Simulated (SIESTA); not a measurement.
# Bi2Te3 (Tellurobismuthite) (R-3m) in SIESTA: further runs, part 2 of 2

SIESTA 5.4.2. The steps go on from the part before.

### Step 4. Single point, PBE, non-collinear spin, zero start, spin-orbit coupling, 31.84 Å³/atom

File Bi2Te3.fdf:

```
SystemName                      Tellurobismuthite
SystemLabel                     Bi2Te3
NumberOfSpecies                 2
NumberOfAtoms                   5
%block ChemicalSpeciesLabel
  1  83 Bi
  2  52 Te
%endblock ChemicalSpeciesLabel

LatticeConstant                 1.0 Ang
%block LatticeVectors
     2.1482323364     1.2402825177     9.9581458525
    -2.1482323364     1.2402825177     9.9581458525
     0.0000000000    -2.4805650355     9.9581458525
%endblock LatticeVectors
AtomicCoordinatesFormat         Fractional
%block AtomicCoordinatesAndAtomicSpecies
     0.6000000000     0.6000000000     0.6000000000  1  Bi
     0.4000000000     0.4000000000     0.4000000000  1  Bi
     0.7905000000     0.7905000000     0.7905000000  2  Te
     0.2095000000     0.2095000000     0.2095000000  2  Te
     0.0000000000     0.0000000000     0.0000000000  2  Te
%endblock AtomicCoordinatesAndAtomicSpecies

%block kgrid.MonkhorstPack
    5   0   0  0.0
    0   5   0  0.0
    0   0   5  0.0
%endblock kgrid.MonkhorstPack
XC.Functional                   GGA
XC.Authors                      PBE
PAO.BasisSize                   DZP
PAO.EnergyShift                 0.003 Ry
Mesh.Cutoff                     500 Ry
Spin                            spin-orbit
%block DM.InitSpin
    1   0.000     0.00     0.00
    2   0.000     0.00     0.00
    3   0.000     0.00     0.00
    4   0.000     0.00     0.00
    5   0.000     0.00     0.00
%endblock DM.InitSpin
WriteOrbMom                     true
OccupationFunction              FD
ElectronicTemperature           0.05 eV
MaxSCFIterations                120
SCF.MustConverge                false
SCF.Mixer.Method                Pulay
SCF.Mixer.Weight                0.25
SCF.Mixer.History               8
SCF.DM.Tolerance                5.0e-05
SCF.H.Tolerance                 1.0e-03 eV
WriteForces                     true
Charge.Mulliken                 end
%block PAO.Basis
  Bi 4
  n=6 0 2
    5.796 0.000
  n=6 1 2
    8.130 0.000
  n=5 2 2
    3.889 0.000
  n=6 2 1
    8.130
  Te 4
  n=5 0 2
    5.635 0.000
  n=5 1 2
    7.297 0.000
  n=4 2 2
    3.260 0.000
  n=5 2 1
    7.297
%endblock PAO.Basis
```

Potentials or basis: PseudoDojo 0.4 standard (PBE files, fully relativistic), DZP (energy shift 0.003 Ry; two zetas on semicore shells).

On the command line:

```console
$ siesta Bi2Te3.fdf > Bi2Te3.out 2>&1
```

It took 9.5 min on 1 thread of AMD EPYC 9R45 (Zen 5), shared host; peak memory 2.3 GiB.

Results (log left out):

- Free energy: -13011.0725 eV
- Pressure: 7.0 GPa
- Largest force: 0.740 eV/Å
- Band gap on the k mesh: 0.29 eV, indirect (least direct gap 0.38 eV)
- Net moment: 0.00 μB per cell

Caveat: an odd mesh through Γ misses points on the zone boundary, where band edges often lie; the basis of atomic orbitals isn't converged, which shifts pressures, moduli and gaps.

### Step 5. Single point, PBE, non-collinear spin, zero start, spin-orbit coupling, 32.52 Å³/atom

Bi2Te3.fdf, as its differences from that of step 4:

```diff
@@ -11,5 +11,5 @@
 %block LatticeVectors
-     2.1482323364     1.2402825177     9.9581458525
-    -2.1482323364     1.2402825177     9.9581458525
-     0.0000000000    -2.4805650355     9.9581458525
+     2.1633612316     1.2490171894    10.0282759508
+    -2.1633612316     1.2490171894    10.0282759508
+     0.0000000000    -2.4980343789    10.0282759508
 %endblock LatticeVectors
```

On the command line:

```console
$ siesta < Bi2Te3.fdf > Bi2Te3.out 2>&1
```

Wall time 9 min (1 thread of AMD EPYC 9R45 (Zen 5), shared host); peak memory 2.3 GiB.

Results (log left out):

| Quantity | Value |
| --- | --- |
| Free energy | -13011.2046 eV |
| Pressure | 5.5 GPa |
| Largest force | 0.567 eV/Å |
| Band gap on the k mesh | 0.29 eV, indirect (least direct gap 0.38 eV) |
| Net moment | 0.00 μB per cell |

Caveat: an odd mesh through Γ misses points on the zone boundary, where band edges often lie; the basis of atomic orbitals isn't converged, which shifts pressures, moduli and gaps.

### Step 6. Single point, PBE, non-collinear spin, zero start, spin-orbit coupling, 33.19 Å³/atom

Bi2Te3.fdf, as its differences from that of step 5:

```diff
@@ -11,5 +11,5 @@
 %block LatticeVectors
-     2.1633612316     1.2490171894    10.0282759508
-    -2.1633612316     1.2490171894    10.0282759508
-     0.0000000000    -2.4980343789    10.0282759508
+     2.1782814357     1.2576313732    10.0974386602
+    -2.1782814357     1.2576313732    10.0974386602
+     0.0000000000    -2.5152627466    10.0974386602
 %endblock LatticeVectors
```

Potentials or basis: PseudoDojo 0.4 standard (PBE files, fully relativistic), DZP (energy shift 0.003 Ry; two zetas on semicore shells).

On the command line:

```console
$ siesta Bi2Te3.fdf > Bi2Te3.out 2>&1
```

Wall time 10 min (1 thread of AMD EPYC 9R45 (Zen 5), shared host); peak memory 2.3 GiB.

The run converged. Its results:

| Quantity | Value |
| --- | --- |
| Free energy | -13011.3068 eV |
| Pressure | 4.2 GPa |
| Largest force | 0.448 eV/Å |
| Band gap on the k mesh | 0.28 eV, indirect (least direct gap 0.37 eV) |
| Net moment | 0.00 μB per cell |

Caveat: an odd mesh through Γ misses points on the zone boundary, where band edges often lie; the basis of atomic orbitals isn't converged, which shifts pressures, moduli and gaps.

### Step 7. Equation of state, PBE

File run.py:

```python
from ase import Atoms
from ase.calculators.siesta import Siesta
from ase.units import Ry, GPa
from ase.eos import EquationOfState

atoms = Atoms(
    ['Bi', 'Bi', 'Te', 'Te', 'Te'],
    cell=[
        [2.193, 1.2661291403, 10.1656666667],
        [-2.193, 1.2661291403, 10.1656666667],
        [0.0, -2.5322582807, 10.1656666667],
    ],
    scaled_positions=[
        [0.6, 0.6, 0.6],
        [0.4, 0.4, 0.4],
        [0.7905, 0.7905, 0.7905],
        [0.2095, 0.2095, 0.2095],
        [0.0, 0.0, 0.0],
    ],
    pbc=True,
)

fdf = {
    'SCFMustConverge': False,
    'OccupationFunction': 'FD',
    'ElectronicTemperature': '0.05 eV',
    'MaxSCFIterations': '120',
    'SCF.Mixer.Method': 'Pulay',
    'SCF.Mixer.Weight': '0.25',
    'SCF.Mixer.History': '8',
    'SCF.DM.Tolerance': '5.0e-05',
    'SCF.H.Tolerance': '1.0e-03 eV',
    'WriteForces': 'true',
    'Charge.Mulliken': 'end',
}
calc = Siesta(
    label="Bi2Te3",
    command="siesta < PREFIX.fdf > PREFIX.out",
    pseudo_path="pseudos",
    pseudo_qualifier="",
    xc=('GGA', 'PBE'),
    basis_set="SZ",
    mesh_cutoff=500 * Ry,
    energy_shift=0.003 * Ry,
    kpts=[7, 7, 7],
    spin="non-polarized",
    fdf_arguments=fdf,
)
atoms.calc = calc

cell0 = atoms.cell.copy()
volumes, energies = [], []
for x in [0.94, 0.96, 0.98, 1.0, 1.02, 1.04, 1.06]:
    atoms.set_cell(cell0 * x ** (1 / 3), scale_atoms=True)
    volumes.append(atoms.get_volume() / len(atoms))
    energies.append(atoms.get_potential_energy(force_consistent=True) / len(atoms))
    print(f"V = {volumes[-1]:.5f} A^3/atom   F = {energies[-1]:.6f} eV/atom", flush=True)
v0, e0, b0 = EquationOfState(volumes, energies, eos="birchmurnaghan").fit()
print(f"v0 = {v0:.4f} A^3/atom, e0 = {e0:.5f} eV/atom, B0 = {b0 / GPa:.1f} GPa")
```

Potentials or basis: PseudoDojo 0.4 standard (PBE files), SZ (energy shift 0.003 Ry).

On the command line:

```console
$ python run.py
```

Run time: 8.5 min. Hardware: 1 thread of AMD EPYC 9R45 (Zen 5), shared host; peak memory 1.2 GiB.

The run converged. Its results:

```yaml
Equilibrium_volume: "37.93 Å³/atom (rough: see the caveat)"
Bulk_modulus_at_fixed_shape_and_positions: 46 GPa (rough)
```

Energy against volume, from the lowest point:
| volume (Å³/atom) | energy (meV/atom) |
| --- | --- |
| 31.839 | 175.68 |
| 32.517 | 129.37 |
| 33.194 | 90.81 |
| 33.871 | 59.27 |
| 34.549 | 33.97 |
| 35.226 | 14.43 |
| 35.904 | 0.00 |

Caveat: the basis has no polarisation orbitals; the minimum lies near or beyond the end of the volumes run; the cell was scaled at fixed shape and fractional positions, which overstates the stiffness of a crystal with free parameters, most of all of layers and chains; spin-orbit coupling is left out, which moves the levels of the heavy elements; the basis of atomic orbitals isn't converged, which shifts pressures, moduli and gaps.

### Step 8. Overview

| task | level | potentials or basis | gap on the mesh (eV) | pressure (GPa) | largest force (eV/Å) |
| --- | --- | --- | --- | --- | --- |
| band structure | LDA | PseudoDojo 0.4 standard (LDA files), DZP (energy shift 0.003 Ry; two zetas on semicore shells) | 0.20 | -1.0 | 0.08 |
| band structure | PBE | SG15 1.2 (PBE files) or PseudoDojo by element, DZP (energy shift 0.003 Ry; two zetas on semicore shells) | 0.30 | 3.1 | 0.17 |
| equation of state | PBE | PseudoDojo 0.4 standard (PBE files), SZ (energy shift 0.003 Ry) | - | - | - |

Alike in all rows: no spin polarisation; cell as given; k mesh 7 × 7 × 7; smearing fermi-dirac 0.05 eV; grid cutoff 500 Ry; energy shift 0.003 Ry.

Caveats: the basis of atomic orbitals isn't converged, which shifts pressures, moduli and gaps; spin-orbit coupling is left out, which as a rule narrows the gap of such compounds by several tenths of an eV (some runs); the basis has no polarisation orbitals (some runs); the minimum lies near or beyond the end of the volumes run (some runs); the cell was scaled at fixed shape and fractional positions, which overstates the stiffness of a crystal with free parameters, most of all of layers and chains (some runs); spin-orbit coupling is left out, which moves the levels of the heavy elements (some runs).

Total energies depend on the potentials used, so only differences within one code and one set of settings carry meaning.

### Step 9. Against experiment

Step 2. Against the measured gap of Bi2Te3, 0.17 eV (quoted in “Vacancy and Antisite-Induced Ferromagnetism in Liquid-Phase Exfoliated Bi2Te3”, 2024, arxiv:2412.10539), the calculated 0.20 eV is off by +0.03 eV. Spin-orbit coupling on Bi, Te is left out. The value is that of LDA in an atomic basis (PseudoDojo 0.4 standard (LDA files), DZP (energy shift 0.003 Ry; two zetas on semicore shells)), whose error adds to the functional's,, without temperature or zero-point motion.

Step 3. Against the measured gap of Bi2Te3, 0.17 eV (quoted in “Vacancy and Antisite-Induced Ferromagnetism in Liquid-Phase Exfoliated Bi2Te3”, 2024, arxiv:2412.10539), the calculated 0.30 eV is off by +0.13 eV. Spin-orbit coupling on Bi, Te is left out. The value is that of PBE in an atomic basis (SG15 1.2 (PBE files) or PseudoDojo by element, DZP (energy shift 0.003 Ry; two zetas on semicore shells)), whose error adds to the functional's,, without temperature or zero-point motion.
